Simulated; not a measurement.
# InP: stress in a strained cell

InP is deformed so: zz strain of +1 %. What stress and forces result, by LAPW, PAW and all-electron datasets made for the crystal?

Program: an electronic-structure code. Level of theory: DFT LDA, scalar-relativistic. These are calculated values, not measurements.

**1. The structure to begin with**

It takes space group Fm-3m (No. 225, cubic). Conventional cell: a = 5.710 Å, b = 5.710 Å, c = 5.710 Å, α = 90.00°, β = 90.00°, γ = 90.00°. In (site symmetry m-3m) has 6 P at 2.85 Å as nearest neighbours. P (site symmetry m-3m) has 6 In at 2.85 Å as nearest neighbours.

As a file:

```
In P
1.0
     0.00000    2.85500    2.85500
     2.85500    0.00000    2.85500
     2.85500    2.85500    0.00000
In P
1 1
Direct
  0.00000 0.00000 0.00000
  0.50000 0.50000 0.50000
```

Atoms are numbered in the order of the input: In1, P2.

**2. The deformed structure**

Space group Fm-3m before, I4/mmm after.

**3. All-electron LAPW**

File input.yaml:

```yaml
crystal:
  lattice:
    - [0.0, 2.855, 2.88355]
    - [2.855, 0.0, 2.88355]
    - [2.855, 2.855, 0.0]
  atoms:
    - { symbol: In, position: [0.0, 0.0, 0.0] }
    - { symbol: P, position: [0.5, 0.5, 0.5] }
kpoints:
  mp_grid: { grid: [11, 11, 11] }
  band_path:
    path:
      - [0.0, 0.0, 0.0]
      - [0.0, 0.5, 0.5]
      - [0.25, 0.75, 0.5]
      - [0.0, 0.5, 0.0]
      - [0.0, 0.0, 0.0]
      - [0.5, 0.5, 0.0]
      - [0.3725370062, 0.6274629938, 0.0]
      - [-0.3725370062, 0.3725370062, 0.0]
      - [0.0, 0.0, 0.0]
    npoints: 5
scf:
  occupations: { method: fermi_dirac, width: 0.05 }
hamiltonian:
  xc: lda
  pseudopotentials: { kind: all_electron, lapw: { basis_error: 0.001 } }
output:
  forces: true
  stress: true
  eigenvalues: true
```

The run is started by

```console
$ dft run input.yaml --threads 1 --pin off --max-ram 3072MiB --backend cpu --events-out ev --progress --plain --runs-dir out
```

Standard output (excerpt; [...] marks lines left out):

```text
LAPW: plane waves up to 6.904 Å⁻¹, error target 1.0e-3 eV per atom; small_component_spin mean_spin; P in spheres of 1.238 Å, 13 of its electrons in bands, Dirac shells []; In in spheres of 1.617 Å, 21 of its electrons in bands, Dirac shells []
[...]
Pseudopotentials: kind: all_electron
Pseudopotential: In, LAPW, valence charge 21, Koelling and Harmon's equation, gaussian nucleus
Pseudopotential: P, LAPW, valence charge 13, Koelling and Harmon's equation, gaussian nucleus
Functional definition: SPW92
[...]
Crystal: 2 atoms, lattice volume = 47.008 Å³
Basis set: ecut = 181.6274335190491 eV, 267 PW (Γ), exchange–correlation at level 2
Bands: 21, of which v1, the nominal top of the filled ones, is band 17 counted from 1 (16 counted from 0)
Symmetry: 16 space group operations
Space group: I4/mmm (ITA 139), of the structure as read, at distance tolerance 3.6e-5 Å
k-points: 126 of 1331
[...]
SCF iter   1: F=—  HF=-169184.868726 eV  |F-HF|=—  |Δ(HF+E_count)|=         —  Δρ=2.49e-2  dr2=5.99e-1  ethr=1.76e-3  ⟨swp⟩=2.0  Hψ=17544  notcnv=0
[...]
SCF iter   9: F=-169184.605632 eV  HF=-169184.605632 eV  |F-HF|=2.39e-9  |Δ(HF+E_count)|=   1.13e-8  Δρ=6.80e-6  dr2=3.43e-8  ethr=8.09e-10  ⟨swp⟩=2.0  Hψ=7869  notcnv=0
[...]
NSCF: frozen V_eff on 41 k-points
SCF converged after 9 iterations
Free energy (F): -169184.605632 eV
[...]
E sigma→0 (E₀):  -169184.601619 eV
Entropy (-TS):   -0.008028 eV (-4.014 meV/atom)
Fermi energy:    9.752804 eV
[...]
--- Forces (eV/Å), atoms counted from 1 ---
  atom   1  In     0.00000000     0.00000000    -0.00000000
  atom   2  P      0.00000000     0.00000000     0.00000000
[...]
--- Stress (GPa, compression-positive) ---
       -9.782592       0.000000       0.000000
        0.000000      -9.782592       0.000000
        0.000000       0.000000     -10.409560
  P = ⅓ Tr σ = -9.9916 GPa (-99.916 kbar)
--- Band table (eV; the first three rows and the last of 126) ---
  k-point 0: bands = ["-157.2064", "-108.5650", "-108.5650", "-108.5638", "-104.8619", "-63.4572", "-63.4549", "-63.4549", "-4.2387", "-4.2378", "-4.2218", "-4.2179", "-4.2179", "-1.5331", "9.3501", "9.5390", "9.5390", "9.6271", "16.8052", "16.8736", "16.8736"]
[...]
```

Run time: 16 s. Hardware: 1 thread of Intel Xeon Platinum 8488C (Sapphire Rapids), shared host; peak memory 0.46 GiB.

Result: pressure -9.99 GPa; no gap.

**4. PAW on the default files**

File input.yaml:

```yaml
crystal:
  lattice:
    - [0.0, 2.855, 2.88355]
    - [2.855, 0.0, 2.88355]
    - [2.855, 2.855, 0.0]
  atoms:
    - { symbol: In, position: [0.0, 0.0, 0.0] }
    - { symbol: P, position: [0.5, 0.5, 0.5] }
kpoints:
  mp_grid: { grid: [11, 11, 11] }
scf:
  occupations: { method: fermi_dirac, width: 0.05 }
hamiltonian:
  xc: lda
  pseudopotentials: { kind: paw }
output:
  forces: true
  stress: true
  eigenvalues: true
  efg: { contact_densities: true }
```

The run is started by

```console
$ dft run input.yaml --threads 1 --pin off --max-ram 3072MiB --backend cpu --events-out ev --progress --plain --runs-dir out
```

Standard output (excerpt; [...] marks lines left out):

```text
In: output.efg is read without spin–orbit coupling, which moves field gradients at and beside such atoms by some per cent and up to a factor of two; PAW files take it under magnetization.noncollinear and magnetization.spin_orbit
[...]
Pseudopotentials: kind: paw
Pseudopotential: In, paw, valence charge 13, recommended cutoff 420 eV (normal)
Pseudopotential: P, paw, valence charge 5, recommended cutoff 420 eV (normal)
[... 1 set-up line as earlier in the session ...]
[...]
Crystal: 2 atoms, lattice volume = 47.008 Å³
Basis set: ecut = 420 eV, 941 PW (Γ)
Bands: 13, of which v1, the nominal top of the filled ones, is band 9 counted from 1 (8 counted from 0)
[... 2 set-up lines as earlier in the session ...]
k-points: 126 of 1331
[...]
Fermi energy:    7.497277 eV
[...]
--- Forces (eV/Å), atoms counted from 1 ---
  atom   1  In     0.00000000     0.00000000    -0.00000000
  atom   2  P      0.00000000     0.00000000    -0.00000000
[...]
--- Stress (GPa, compression-positive) ---
       -9.803301       0.000000       0.000000
        0.000000      -9.803301      -0.000000
        0.000000       0.000000     -10.428940
  P = ⅓ Tr σ = -10.0118 GPa (-100.118 kbar)
--- PAW observables at the nuclei: V_zz in 10²¹ V/m², potentials from the cell's mean, atoms counted from 1 ---
  atom   1  In V_zz =    +0.890167   η = 0.0000   by run symmetry: allowed
            electrostatic potential = -7936.937973 V   contact ρ = 1128483.772498 e/Å³
  atom   2  P  V_zz =    -0.074546   η = 0.0000   by run symmetry: allowed
            electrostatic potential = -1495.839965 V   contact ρ = 15887.545883 e/Å³
--- Band table (eV; the first three rows and the last of 126) ---
  k-point 0: bands = ["-6.5014", "-6.5007", "-6.4850", "-6.4813", "-6.4813", "-3.7879", "7.0950", "7.2840", "7.2840", "7.3721", "14.5492", "14.6176", "14.6176"]
[...]
```

Run time: 4.5 s. Hardware: 1 thread of Intel Xeon Platinum 8488C (Sapphire Rapids), shared host; peak memory 0.44 GiB.

This run gives: pressure -10.01 GPa; no gap; Vzz In1 0.89 (η = 0.00), P2 -0.07 (η = 0.00) (10²¹ V/m²).

**5. All-electron PAW on datasets made for the crystal**

input.yaml, as its differences from that of step 4:

```diff
@@ -14,3 +14,3 @@
   xc: lda
-  pseudopotentials: { kind: paw }
+  pseudopotentials: { kind: all_electron, datasets: crystal }
 output:
```

The run is started by

```console
$ dft run input.yaml --threads 1 --pin off --max-ram 3072MiB --backend cpu --events-out ev --progress --plain --runs-dir out
```

Standard output (excerpt; [...] marks lines left out):

```text
[...]
In: output.efg is read without spin–orbit coupling, which moves field gradients at and beside such atoms by some per cent and up to a factor of two; PAW files take it under magnetization.noncollinear and magnetization.spin_orbit
[...]
[... 1 set-up line as earlier in the session ...]
Pseudopotential: In, paw, valence charge 13, recommended cutoff 240 eV (normal), Koelling and Harmon's equation, gaussian nucleus
Pseudopotential: P, paw, valence charge 5, recommended cutoff 240 eV (normal), Koelling and Harmon's equation, gaussian nucleus
[... 1 set-up line as earlier in the session ...]
[...]
Crystal: 2 atoms, lattice volume = 47.008 Å³
Basis set: ecut = 240 eV, 411 PW (Γ)
Bands: 13, of which v1, the nominal top of the filled ones, is band 9 counted from 1 (8 counted from 0)
[... 2 set-up lines as earlier in the session ...]
[...]
--- Forces (eV/Å), atoms counted from 1 ---
  atom   1  In    -0.00000000    -0.00000000     0.00000000
  atom   2  P      0.00000000    -0.00000000     0.00000000
[...]
--- Stress (GPa, compression-positive) ---
       -9.783732       0.000000       0.000000
        0.000000      -9.783732       0.000000
        0.000000      -0.000000     -10.410866
  P = ⅓ Tr σ = -9.9928 GPa (-99.928 kbar)
--- PAW observables at the nuclei: V_zz in 10²¹ V/m², potentials from the cell's mean, atoms counted from 1 ---
  atom   1  In V_zz =    +0.879341   η = 0.0000   by run symmetry: allowed
            electrostatic potential = -7932.950937 V   contact ρ = 1128398.273146 e/Å³
  atom   2  P  V_zz =    -0.074249   η = 0.0000   by run symmetry: allowed
            electrostatic potential = -1492.698391 V   contact ρ = 15900.271928 e/Å³
--- Band table (eV; the first three rows and the last of 126) ---
  k-point 0: bands = ["-4.2387", "-4.2377", "-4.2216", "-4.2177", "-4.2177", "-1.5332", "9.3500", "9.5390", "9.5390", "9.6270", "16.8050"]
[...]
```

Wall time 7.6 s (1 thread of Intel Xeon Platinum 8488C (Sapphire Rapids), shared host); peak memory 0.5 GiB.

Result: pressure -9.99 GPa; no gap; Vzz In1 0.88 (η = 0.00), P2 -0.07 (η = 0.00) (10²¹ V/m²).

**6. Stress and forces compared**

Stress (GPa, compression positive):

```
          method     xx     yy      zz    yz    xz    xy
            LAPW  -9.78  -9.78  -10.41  0.00  0.00  0.00
             PAW  -9.80  -9.80  -10.43  0.00  0.00  0.00
crystal datasets  -9.78  -9.78  -10.41  0.00  0.00  0.00
```

| method | pressure (GPa) | Vzz In1 (10²¹ V/m²) | Vzz P2 (10²¹ V/m²) | SCF cycles, all passes |
| --- | --- | --- | --- | --- |
| LAPW | -9.99 | – | – | 9 |
| PAW | -10.01 | 0.89 | -0.07 | 7 |
| crystal datasets | -9.99 | 0.88 | -0.07 | 8 |

**7. Results**

| quantity | value |
| --- | --- |
| pressure | LAPW -9.99, PAW -10.01, crystal datasets -9.99 GPa |
| largest shear or deviatoric stress (LAPW) | 0.42 GPa |

**Reading.** The largest part of the stress beyond the pressure is 0.42 GPa in size, in the zz component; the atoms are carried along and not relaxed. No run of the undeformed cell stands beside it, so the pressure holds what the given cell had before the change. PAW: stress within 0.02 GPa of LAPW. Crystal datasets: stress within 0.01 GPa of LAPW.
